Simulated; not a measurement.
# Al2O3: Y on a Al site, part 2 of 4

Aim: put Y on a Al site into a supercell of Al2O3 (C2/c host), relax it, and see where its spin, its levels and any extra charge sit.

DFT PBE, scalar-relativistic, plane waves, PAW. Earlier steps stand in the parts before.

## (3) Relaxing the defect cell

Atoms within 3.2 Å of the site are nudged at random by about 0.03 Å, and the nearest get small starting moments, so that symmetry and spin can break.

Contents of input.yaml:

```yaml
crystal:
  lattice:
    - [2.188552, -5.739793, -4.657857]
    - [2.188552, 5.739793, -4.657857]
    - [6.678403, 0.0, 4.657857]
  atoms:
    - { symbol: "Y", position: [0.7431714295, 0.8369731391, 0.1685247454], spin: 0.5 }
    - { symbol: Al, position: [0.245852, 0.338466, 0.165362] }
    - { symbol: Al, position: [0.745852, 0.338466, 0.665362] }
    - { symbol: Al, position: [0.245852, 0.838466, 0.665362] }
    - { symbol: Al, position: [0.254148, 0.161534, 0.834638] }
    - { symbol: Al, position: [0.7616313697, 0.6625272658, 0.8370514859] }
    - { symbol: Al, position: [0.254146, 0.661533, 0.334637] }
    - { symbol: Al, position: [0.7573459429, 0.1592185762, 0.3387015147] }
    - { symbol: Al, position: [0.0922873448, 0.9989235195, 0.1683679871] }
    - { symbol: Al, position: [0.5897986282, 0.4896199855, 0.1644286066] }
    - { symbol: Al, position: [0.088466, 0.495853, 0.665362] }
    - { symbol: Al, position: [0.588466, 0.995852, 0.665362] }
    - { symbol: Al, position: [0.911534, 0.004148, 0.834638] }
    - { symbol: Al, position: [0.411534, 0.504148, 0.834638] }
    - { symbol: Al, position: [0.911533, 0.504147, 0.334637] }
    - { symbol: Al, position: [0.411533, 0.004147, 0.334637] }
    - { symbol: O, position: [0.9170000385, 0.0133241704, 0.2810330106], spin: 0.5 }
    - { symbol: O, position: [0.412834, 0.518866, 0.286654] }
    - { symbol: O, position: [0.912834, 0.518866, 0.786654] }
    - { symbol: O, position: [0.412834, 0.018866, 0.786654] }
    - { symbol: O, position: [0.896321, 0.353679, 0.5] }
    - { symbol: O, position: [0.396321, 0.853679, 0.5] }
    - { symbol: O, position: [0.8978333401, 0.8548137658, 0.0053398699], spin: 0.5 }
    - { symbol: O, position: [0.396321, 0.353679, 0.0] }
    - { symbol: O, position: [0.231133, 0.337166, 0.713346] }
    - { symbol: O, position: [0.731134, 0.837166, 0.713346] }
    - { symbol: O, position: [0.231134, 0.837166, 0.213346] }
    - { symbol: O, position: [0.731133, 0.337166, 0.213346] }
    - { symbol: O, position: [0.087166, 0.981134, 0.713346] }
    - { symbol: O, position: [0.587165, 0.481134, 0.713346] }
    - { symbol: O, position: [0.087165, 0.481134, 0.213346] }
    - { symbol: O, position: [0.5861574147, 0.9849325231, 0.2158290337], spin: 0.5 }
    - { symbol: O, position: [0.103679, 0.646321, 0.5] }
    - { symbol: O, position: [0.603679, 0.146321, 0.5] }
    - { symbol: O, position: [0.103679, 0.146321, 0.0] }
    - { symbol: O, position: [0.6047520571, 0.6464539064, -0.001527032] }
    - { symbol: O, position: [0.7623117658, 0.6563028378, 0.2836326231], spin: 0.5 }
    - { symbol: O, position: [0.268866, 0.162835, 0.286654] }
    - { symbol: O, position: [0.768866, 0.162834, 0.786654] }
    - { symbol: O, position: [0.268867, 0.662835, 0.786654] }
magnetization:
  spin_polarized: true
basis:
  ecutwfc: 420
  fft_grid_basis: typed
kpoints:
  mp_grid: { grid: [2, 2, 2] }
hamiltonian:
  xc: pbe
  pseudopotentials: { kind: paw }
scf:
  occupations: { method: gaussian, width: 0.05 }
output:
  forces: true
  stress: false
  eigenvalues: false
  bader: false
  write_density: false
  volumetric_format: npy
  populations: true
relax:
  adjacent_minimum: "off"
  max_steps: 30
  f_tol: 0.05
```

Run with:

```
> dft run input.yaml --threads 4 --pin off --max-ram 10240MiB --backend cpu --events-out ev --progress --plain --runs-dir out
```

The program printed:

```text
settings of this run that can trade accuracy for cost: output.eigenvalues: false. Do not mix this run's numbers with those of runs without the same settings; the input reference describes each key
Warning: RAYON_NUM_THREADS=4 ignored (pool sized by the plan → 4); use --threads N
Engine: dft, aarch64-unknown-linux-gnu
Pseudopotentials: kind: paw
Pseudopotential: Y, paw, valence charge 11, recommended cutoff 420 eV (normal), Y.paw
Pseudopotential: Al, paw, valence charge 3, recommended cutoff 420 eV (normal), Al.paw
Pseudopotential: O, paw, valence charge 6, recommended cutoff 420 eV (normal), O.paw
Functional definition: PBE
  parameter kappa = 0.804
  parameter beta = 0.06672455060314922
  exchange = pbe_x(kappa = kappa, mu = beta*pi^2/3)
  correlation = pbe_c(beta = beta)
Crystal: 40 atoms, lattice volume = 474.118 Å³
Basis set: ecut = 420 eV, 9289 PW (Γ), exchange–correlation on 108×108×120 points (8 copies of the dense FFT grid, shifted against one another)
Bands: 142, of which v1, the nominal top of the filled ones, is band 100 counted from 1 (99 counted from 0)
Symmetry: 1 space group operations
Space group: P1 (ITA 1), of the structure as read, at distance tolerance 7.8e-5 Å
Magnetic group: BNS 1.1 (UNI 1), of the structure as read, at distance tolerance 7.8e-5 Å
k-points: 8
Non-local potential: Y, projectors of the file, l = 0: 3, l = 1: 2, l = 2: 2, l = 3: 1
Non-local potential: Al, projectors of the file, l = 0: 2, l = 1: 2, l = 2: 1
Non-local potential: O, projectors of the file, l = 0: 2, l = 1: 2, l = 2: 1
PAW form: soft (Blöchl's): semilocal exchange-correlation on the pseudo side does not see the compensation charge
PAW one-centre angular grid: Y, 590 points (default); XC on 64 Gauss nodes
PAW one-centre angular grid: Al, 110 points (default); XC on 64 Gauss nodes
PAW one-centre angular grid: O, 110 points (default); XC on 64 Gauss nodes
Initial density: superposition of atomic densities (chi_scale 0.1, normalization cell, long waves kept (reshape's long-wave potential 0.25 eV rms))
Starting moments: Σ|m| = 2.5 μB on 5 of 40 sites
Initial wavefunctions: pseudopotential atomic-orbital guess
Functional: x = pbe(κ = 0.804, μ = 0.2195149727645171), c = pbe(β = 0.06672455060314922)
SCF iter   1: F=—  HF=-25580.011732 eV  |F-HF|=—  |Δ(HF+E_count)|=         —  Δρ=6.08e-2 (↑5.39e-2 ↓6.08e-2)  dr2=7.49e1  dr2_m=7.33e-1  M=0.000 μB ∫|m|=0.357 μB  β_m=0.30  ethr=3.10e-3  ⟨swp⟩=6.0  Hψ=9750  notcnv=0  defer=276
Mixer restart at iter 1: flushing history
preconditioner: auto → Resta (q_TF=auto, 2.363 Å⁻¹)  ε∞=3.0  [insulator: Δε(μ)=4.237 eV  Ē_g=16.560 eV  σ=0.050 eV  W_gap=1.00  n_scr=100 (ndim 8)  ℏωp=23.6 eV  f_vac=0.007  D(μ)=0.00/eV (n_scr^D=0)  ε∞_Penn≈3.0]
spin=Collinear: Resta preconditioning applied to the charge; magnetization (m = ρ↑ − ρ↓) channel mixes plain (no charge-response kernel on spin).
SCF iter   2: F=—  HF=-25574.930836 eV  |F-HF|=—  |Δ(HF+E_count)|=    5.08e0  Δρ=3.26e-2 (↑2.55e-2 ↓3.26e-2)  dr2=2.26e1  dr2_m=3.92e-1  M=0.000 μB ∫|m|=0.276 μB  β_m=0.44  ethr=3.10e-3  ⟨swp⟩=3.0  Hψ=4394  notcnv=0  defer=582
SCF iter   3: F=—  HF=-25579.083608 eV  |F-HF|=—  |Δ(HF+E_count)|=    4.15e0  Δρ=1.29e-2 (↑1.14e-2 ↓1.29e-2)  dr2=2.88e0  dr2_m=6.82e-2  M=0.000 μB ∫|m|=0.136 μB  β_m=0.62  ethr=3.10e-3  ⟨swp⟩=3.0  Hψ=4048  notcnv=0  defer=582
SCF iter   4: F=—  HF=-25579.741336 eV  |F-HF|=—  |Δ(HF+E_count)|=   6.58e-1  Δρ=2.86e-3 (↑2.86e-3 ↓2.76e-3)  dr2=1.82e-1  dr2_m=7.87e-4  M=0.000 μB ∫|m|=0.033 μB  β_m=0.77  ethr=1.44e-3  ⟨swp⟩=3.2  Hψ=4052  notcnv=0  defer=602
SCF iter   5: F=—  HF=-25579.782108 eV  |F-HF|=—  |Δ(HF+E_count)|=         —  Δρ=1.96e-3 (↑1.96e-3 ↓1.94e-3)  dr2=5.29e-2  dr2_m=2.24e-5  M=0.000 μB ∫|m|=0.005 μB  β_m=0.77  ethr=9.10e-5  ⟨swp⟩=2.0  Hψ=3768  notcnv=0  defer=602
Mixer restart at iter 5: flushing history
SCF iter   6: F=—  HF=-25579.808682 eV  |F-HF|=—  |Δ(HF+E_count)|=   2.66e-2  Δρ=1.37e-3 (↑1.36e-3 ↓1.37e-3)  dr2=2.54e-2  dr2_m=2.20e-6  M=0.000 μB ∫|m|=0.002 μB  β_m=0.63  ethr=2.64e-5  ⟨swp⟩=2.0  Hψ=4080  notcnv=0  defer=602
SCF iter   7: F=—  HF=-25579.802018 eV  |F-HF|=—  |Δ(HF+E_count)|=   6.66e-3  Δρ=2.65e-4 (↑2.65e-4 ↓2.58e-4)  dr2=1.41e-3  dr2_m=1.39e-6  M=0.000 μB ∫|m|=0.002 μB  β_m=0.75  ethr=1.27e-5  ⟨swp⟩=2.0  Hψ=3617  notcnv=0  defer=602
SCF iter   8: F=—  HF=-25579.803943 eV  |F-HF|=—  |Δ(HF+E_count)|=   1.93e-3  Δρ=1.31e-4 (↑1.31e-4 ↓1.25e-4)  dr2=2.92e-4  dr2_m=1.34e-7  M=0.000 μB ∫|m|=0.000 μB  β_m=0.72  ethr=7.04e-7  ⟨swp⟩=2.0  Hψ=3400  notcnv=0  defer=602
SCF iter   9: F=—  HF=-25579.804180 eV  |F-HF|=—  |Δ(HF+E_count)|=   2.36e-4  Δρ=3.48e-5 (↑3.33e-5 ↓3.48e-5)  dr2=1.91e-5  dr2_m=3.29e-8  M=0.000 μB ∫|m|=0.000 μB  β_m=0.74  ethr=1.46e-7  ⟨swp⟩=2.0  Hψ=3856  notcnv=0  defer=602
SCF iter  10: F=-25579.804197 eV  HF=-25579.804200 eV  |F-HF|=3.55e-6  |Δ(HF+E_count)|=   2.05e-5  Δρ=2.03e-5 (↑2.03e-5 ↓2.01e-5)  dr2=6.38e-6  dr2_m=1.43e-9  M=0.000 μB ∫|m|=0.000 μB  ethr=9.55e-9  ⟨swp⟩=1.1  Hψ=5904  notcnv=0
WARN: the starting moments were not kept: the SCF closed with an absolute magnetisation of 4.5e-5 μB, where they sum to 2.5 μB in size (5 sites). That is at most 0.1 of that sum. Measured as dr2_m measures the in/out step, that magnetisation stands 2.3e-10 eV from none, at or under the dr2_threshold of 6.3e-5 eV: it is no larger than a step whose dr2_m would equal this threshold. The system may hold no moment; this SCF shows only that its start led to no more than that. To try another start: raise the starting moments (crystal.atoms[].spin, magnetization.per_species, magnetization.initial_magnetization, or on a non-collinear deck that types none of these the spinor_matrix: blocks that start its atoms; where the total moment is fixed, keep their sum and leave initial_magnetization as it is; typed ones take the place of any that the run laid by itself, positive ones on a crystal's lanthanoids without a Hubbard term where scf.initial_density.shell_occupations: [] is typed) or, if the notice of its spin-set hold's release reads "site moments contracting" or "site moments show no strong build", lengthen the hold (scf.mixing.spin_hold: { on: { confirm: 4 } }). Each may lead to a state that holds a moment. A second SCF, from the converged charge density, with the starting moments and any scf.initial_density.shell_occupations laid on it anew, would have followed, and was not run: the deck does not ask for one (magnetization.retry_lost_moments is false, the default). To let it run, set magnetization.retry_lost_moments: true and run the deck again, where that key's refused combinations let it; where memory then withholds it, that run's warning says so.
SCF 1 converged in 10 iterations: F = -25579.804197 eV  dr2 = 6.38e-6
relax step   1: F+E_penalty+E_count = -25579.80419692 eV  Δ(F+E_penalty+E_count) = +0.000e0 eV  max|allowed force component| = 1.006e1 eV/Å  Δτ_max = 0.0000 Å  (10 SCF iters, dr2 threshold 6.25e-5 eV, accepted)
[... 14 lines left out ...]
relax step   2: F+E_penalty+E_count = -25584.48230134 eV  Δ(F+E_penalty+E_count) = -4.678e0 eV  max|allowed force component| = 2.078e0 eV/Å  Δτ_max = 0.1919 Å  (6 SCF iters, dr2 threshold 1.00e-4 eV, accepted)
[... 13 lines left out ...]
relax step   3: F+E_penalty+E_count = -25585.26370527 eV  Δ(F+E_penalty+E_count) = -7.814e-1 eV  max|allowed force component| = 5.940e-1 eV/Å  Δτ_max = 0.2000 Å  (7 SCF iters, dr2 threshold 1.00e-4 eV, accepted)
[... 11 lines left out ...]
relax step   4: F+E_penalty+E_count = -25585.35099330 eV  Δ(F+E_penalty+E_count) = -8.729e-2 eV  max|allowed force component| = 4.621e-1 eV/Å  Δτ_max = 0.2000 Å  (7 SCF iters, dr2 threshold 2.20e-5 eV, accepted)
[... 9 lines left out ...]
relax step   5: F+E_penalty+E_count = -25585.38367248 eV  Δ(F+E_penalty+E_count) = -3.268e-2 eV  max|allowed force component| = 7.508e-2 eV/Å  Δτ_max = 0.0283 Å  (5 SCF iters, dr2 threshold 1.74e-5 eV, accepted)
[... 11 lines left out ...]
relax step   6: F+E_penalty+E_count = -25585.38538122 eV  Δ(F+E_penalty+E_count) = -1.709e-3 eV  max|allowed force component| = 3.117e-2 eV/Å  Δτ_max = 0.0114 Å  (7 SCF iters, accepted)
SCF converged after 7 iterations
Magnetization: 0.0000 μB (100.0000 up, 100.0000 down)
Absolute magnetization: 0.0000 μB (∫|ρ↑−ρ↓|, with the PAW one-centre terms)
Spin contamination: 0.0000 ħ² per cell (⟨S²⟩ above its minimum at these occupations)
Per-site moments (μB) at R_I (Å): [(-4.135121730709567e-9, 0.8519827917299241), (1.2076203828065238e-9, 0.73551602694964), (-6.225523011415222e-10, 0.7266655243348029), (-9.066897572177118e-10, 0.7308461362337941), (-2.8610336938613613e-10, 0.740745639284983), (1.736941974400407e-9, 0.7283207356114234), (-4.06775725409868e-12, 0.7285491897295318), (-1.5252393633763271e-9, 0.7237969985508941), (-2.318743579785173e-9, 0.7294336609078066), (-5.345958853735497e-10, 0.7199150165397294), (8.687303030501361e-11, 0.7356156123982177), (-4.846826163795044e-10, 0.7334100016736885), (1.4308533553291832e-10, 0.7280531878734271), (4.2827463219028085e-10, 0.7361382293637387), (-3.0641637006928596e-10, 0.7259662412277352), (-1.00697114124877e-9, 0.7199184845742834), (1.0999147350216718e-8, 0.7286069478026811), (1.127421051512061e-8, 0.7351701233033425), (3.2833790863069427e-9, 0.7283207356114234), (-1.0995560048465432e-10, 0.7356937762641335), (-2.941883250770382e-9, 0.7698544147938597), (5.640377473925377e-9, 0.767404628293739), (-8.394489681026157e-9, 0.7500427830740983), (1.1761580726835192e-9, 0.785150393680805), (1.6610085981178012e-9, 0.740563187254784), (6.54666410244584e-9, 0.7325428629955517), (-1.3778455378995326e-9, 0.7285491897295318), (-5.710923012642299e-11, 0.7199150165397294), (4.5457255932177816e-9, 0.7280531878734271), (-1.354381195323106e-9, 0.7266655243348029), (-5.455095838908108e-9, 0.7336669388610136), (2.201254726396905e-8, 0.7199184845742834), (3.707191254871425e-9, 0.77341556058714), (7.992147390642905e-9, 0.7672391393246559), (-1.155047156720909e-8, 0.7726756936320812), (2.0928988152084936e-9, 0.7725016569358583), (-1.2241824623703634e-7, 0.7259662412277352), (-1.5402450823494854e-8, 0.7312581540326317), (2.516460955298938e-9, 0.7311762286433647), (-6.751765687551586e-9, 0.7310402068712328)]
Free energy (F): -25585.385381 eV
Harris-Foulkes:  -25585.385381 eV  (|F-HF|=3.99e-9)
Internal energy: -25585.385381 eV  (E = F + TS)
E sigma→0 (E₀):  -25585.385381 eV
Fermi energy:    6.424082 eV
--- Per-component energies (eV) ---
  E_band       = -547.681717
  E_kinetic    = 4983.339752
  E_local      = -11646.594946  (includes V_loc(G=0)·N_el)
  E_nonlocal   = 1343.721226
  E_hartree    = 4347.703580
  E_xc         = -2576.263091
  E_vxc        = -2940.563062  (∫ρ·V_xc dr)
  E_paw        = -13645.433768  (= ΣΔE_a)
  E_vpaw       = -983.053083  (= ΣTr[D̂ρ^β])
  E_aug_tail   = 0.060179  (compensation charges beyond the density's cutoff)
  E_ewald      = -8391.918313
  E_smearing   = -0.000000  (= −TS)
  E_closure    = -0.000000  (closes the sum)
  Σ components = -25585.385381   (vs F -25585.385381, Δ=0.00e0)
--- Forces (eV/Å), atoms counted from 1 ---
  atom   1  Y     -0.03117301    -0.01320466     0.00669396
  atom   2  Al    -0.00457728    -0.00472508    -0.00893995
  atom   3  Al     0.00951279     0.01010191     0.00744986
  atom   4  Al     0.00717723     0.00054843     0.00028165
  atom   5  Al    -0.00923190    -0.01005732    -0.00749503
  atom   6  Al    -0.00213398     0.00395768    -0.00358356
  atom   7  Al     0.01726208    -0.00018470     0.00714454
  atom   8  Al     0.01846074     0.01280877     0.00309624
  atom   9  Al    -0.00210652    -0.00316082    -0.00443606
  atom  10  Al    -0.00479906     0.00424986    -0.01246460
  atom  11  Al     0.00688129     0.00355034     0.00505746
  atom  12  Al     0.00679535    -0.00822626    -0.00000421
  atom  13  Al    -0.02011652     0.00555309     0.00371667
  atom  14  Al    -0.00085761    -0.00482459    -0.00727170
  atom  15  Al     0.00676449     0.00066260     0.00381691
  atom  16  Al     0.01457056    -0.00132270     0.00229712
  atom  17  O      0.00145424     0.00027795    -0.00419029
  atom  18  O      0.00216404     0.00235287     0.00434751
  atom  19  O     -0.00382092    -0.00535030    -0.00400656
  atom  20  O      0.00068183     0.00538415     0.00222365
  atom  21  O     -0.00455921    -0.00134972    -0.00703078
  atom  22  O     -0.01197520     0.00027767    -0.00205826
  atom  23  O      0.00411202     0.00118309     0.00576453
  atom  24  O      0.00104955     0.00438583     0.00529388
  atom  25  O     -0.00069479    -0.00196935     0.00410054
  atom  26  O      0.00438149     0.00035483     0.00046666
  atom  27  O     -0.00720464     0.00339889     0.00212335
  atom  28  O      0.00435824    -0.00264115     0.00031372
  atom  29  O      0.00361795     0.00204497     0.00377455
  atom  30  O      0.00279488     0.00067905     0.00200196
  atom  31  O     -0.00298011    -0.00247101     0.00153813
  atom  32  O     -0.00610374    -0.00146918    -0.00100282
  atom  33  O     -0.01073267    -0.00126092    -0.00534194
  atom  34  O     -0.00356320    -0.00260756    -0.00823743
  atom  35  O      0.00585992     0.00152978     0.00523273
  atom  36  O      0.00561955     0.00584439     0.00646946
  atom  37  O      0.00104648    -0.00224417    -0.00459912
  atom  38  O     -0.00009159     0.00072889    -0.00097824
  atom  39  O      0.00533364    -0.00301425    -0.00262080
  atom  40  O     -0.00316625     0.00019712     0.00106025
  max |Σ_I F_I| component: 1.16e-5 eV/Å
--- Relaxed structure (6 steps of the walk, 6 accepted, 0 SCFs on fresh bases) ---
  F+E_penalty+E_count = -25585.38538122 eV   max|allowed force component| = 3.117e-2 eV/Å
  atoms:
    - { symbol: Y, position: [0.6971978159690254, 0.8439158997157912, 0.15229742381049782] }
    - { symbol: Al, position: [0.23644292828957758, 0.34455712307340647, 0.15936322849401074] }
    - { symbol: Al, position: [0.7566419141201932, 0.33163693377145786, 0.6688271047988821] }
    - { symbol: Al, position: [0.256656752608351, 0.8279802353763126, 0.6713773253364446] }
    - { symbol: Al, position: [0.2625413656150437, 0.1521574713168857, 0.8412827632331631] }
    - { symbol: Al, position: [0.766083694021738, 0.6519926438504414, 0.8247541584495048] }
    - { symbol: Al, position: [0.25194928130866384, 0.6697269953444922, 0.3306270861935504] }
    - { symbol: Al, position: [0.7458570632571995, 0.17801362861706024, 0.3422555822320469] }
    - { symbol: Al, position: [0.07563738552245924, 1.0060153897375765, 0.16971728213770837] }
    - { symbol: Al, position: [0.5881926569585493, 0.4774652730570392, 0.1612124544465052] }
    - { symbol: Al, position: [0.09884103952101261, 0.4846894137606944, 0.6622140151266755] }
    - { symbol: Al, position: [0.5938893552721538, 0.993257829369984, 0.6705913222649481] }
    - { symbol: Al, position: [0.9215630798384903, -0.003104186854381026, 0.8309148483861882] }
    - { symbol: Al, position: [0.423995410939322, 0.48357148657614846, 0.8226141652577631] }
    - { symbol: Al, position: [0.9135723505642266, 0.506204262075323, 0.3348216334890386] }
    - { symbol: Al, position: [0.39102042701295786, 0.03355486149007628, 0.3569882680313684] }
    - { symbol: O, position: [0.9019240842413836, 0.036031928779729744, 0.2904858497393813] }
    - { symbol: O, position: [0.40844366498905676, 0.5288097664149658, 0.27015292489665965] }
    - { symbol: O, position: [0.9261531452389207, 0.509750363267011, 0.7881485637152119] }
    - { symbol: O, position: [0.4238108330293603, 0.006518877938216122, 0.8012621619130103] }
    - { symbol: O, position: [0.8986835049421493, 0.35281823169862886, 0.4993343717009846] }
    - { symbol: O, position: [0.3990709681507628, 0.8613408230111077, 0.5049347366409609] }
    - { symbol: O, position: [0.9115772445844615, 0.8508208477945083, -0.009076160606803996] }
    - { symbol: O, position: [0.39723240010538, 0.3394512210029663, -0.001675124964291258] }
    - { symbol: O, position: [0.23994650974769888, 0.3210683079145555, 0.7075087168120494] }
    - { symbol: O, position: [0.7359520675330629, 0.8318139549481358, 0.7104771559174147] }
    - { symbol: O, position: [0.22377541688013666, 0.8568003589669202, 0.22830906159282427] }
    - { symbol: O, position: [0.745683013610312, 0.33686506555508633, 0.2039537797977829] }
    - { symbol: O, position: [0.09942382497530425, 0.9725761699443775, 0.7149272593556508] }
    - { symbol: O, position: [0.5970932415942458, 0.47622383702723575, 0.6947302524599519] }
    - { symbol: O, position: [0.08415935453840553, 0.4962477471104486, 0.205333889319877] }
    - { symbol: O, position: [0.549977554871104, 1.0423792433108727, 0.2205748424775611] }
    - { symbol: O, position: [0.11205944752852318, 0.6407115068254708, 0.5019174983104738] }
    - { symbol: O, position: [0.6036201466004916, 0.15272633653621237, 0.5156578207478795] }
    - { symbol: O, position: [0.10484746977772127, 0.14840882707760275, 0.00020219989342331463] }
    - { symbol: O, position: [0.6097309434579179, 0.6047595268080976, -0.01973371193985518] }
    - { symbol: O, position: [0.7538526159594937, 0.6500636285772706, 0.30443032001539205] }
    - { symbol: O, position: [0.2439558094935001, 0.18497091904958485, 0.301570915456175] }
    - { symbol: O, position: [0.7786337510382074, 0.1567143529431017, 0.7910781688802175] }
    - { symbol: O, position: [0.2826467975934359, 0.647510586819585, 0.7849986911797737] }
--- Löwdin populations: 40 sites ---
  site symbol       q [e]    m [muB]
     0      Y      9.7762     0.0000
     1     Al      1.6406     0.0000
     2     Al      1.6532    -0.0000
     3     Al      1.6464    -0.0000
     4     Al      1.6504    -0.0000
     5     Al      1.6538     0.0000
     6     Al      1.6443    -0.0000
     7     Al      1.6701    -0.0000
     8     Al      1.6553    -0.0000
     9     Al      1.6608     0.0000
    10     Al      1.6355     0.0000
    11     Al      1.6544    -0.0000
    12     Al      1.6603     0.0000
    13     Al      1.6480     0.0000
    14     Al      1.6528     0.0000
    15     Al      1.6577    -0.0000
    16      O      6.7829     0.0000
    17      O      6.8433     0.0000
    18      O      6.8458     0.0000
    19      O      6.8474     0.0000
    20      O      6.8135    -0.0000
    21      O      6.8053     0.0000
    22      O      6.7625    -0.0000
    23      O      6.8073     0.0000
    24      O      6.8424     0.0000
    25      O      6.8429     0.0000
    26      O      6.8552    -0.0000
    27      O      6.8507     0.0000
    28      O      6.8498     0.0000
    29      O      6.8487    -0.0000
    30      O      6.8482    -0.0000
    31      O      6.7717     0.0000
    32      O      6.8086     0.0000
    33      O      6.8106     0.0000
    34      O      6.8110    -0.0000
    35      O      6.7809     0.0000
    36      O      6.7638    -0.0000
    37      O      6.8477    -0.0000
    38      O      6.8472     0.0000
    39      O      6.8514    -0.0000
  spilling = 0.008505 (of n_electrons = 200.000000)
settings of this run that can trade accuracy for cost: output.eigenvalues: false. Do not mix this run's numbers with those of runs without the same settings; the input reference describes each key
```

Run time: 99 s. Hardware: 4 threads of Arm Neoverse V2, shared host; peak memory 2.1 GiB.

```csv
step,energy from step 1 (eV),largest force component (eV/Å)
1,0.000,10.064
2,-4.678,2.078
3,-5.460,0.594
4,-5.547,0.462
5,-5.579,0.075
6,-5.581,0.031
```

[end of part 2 of 4]
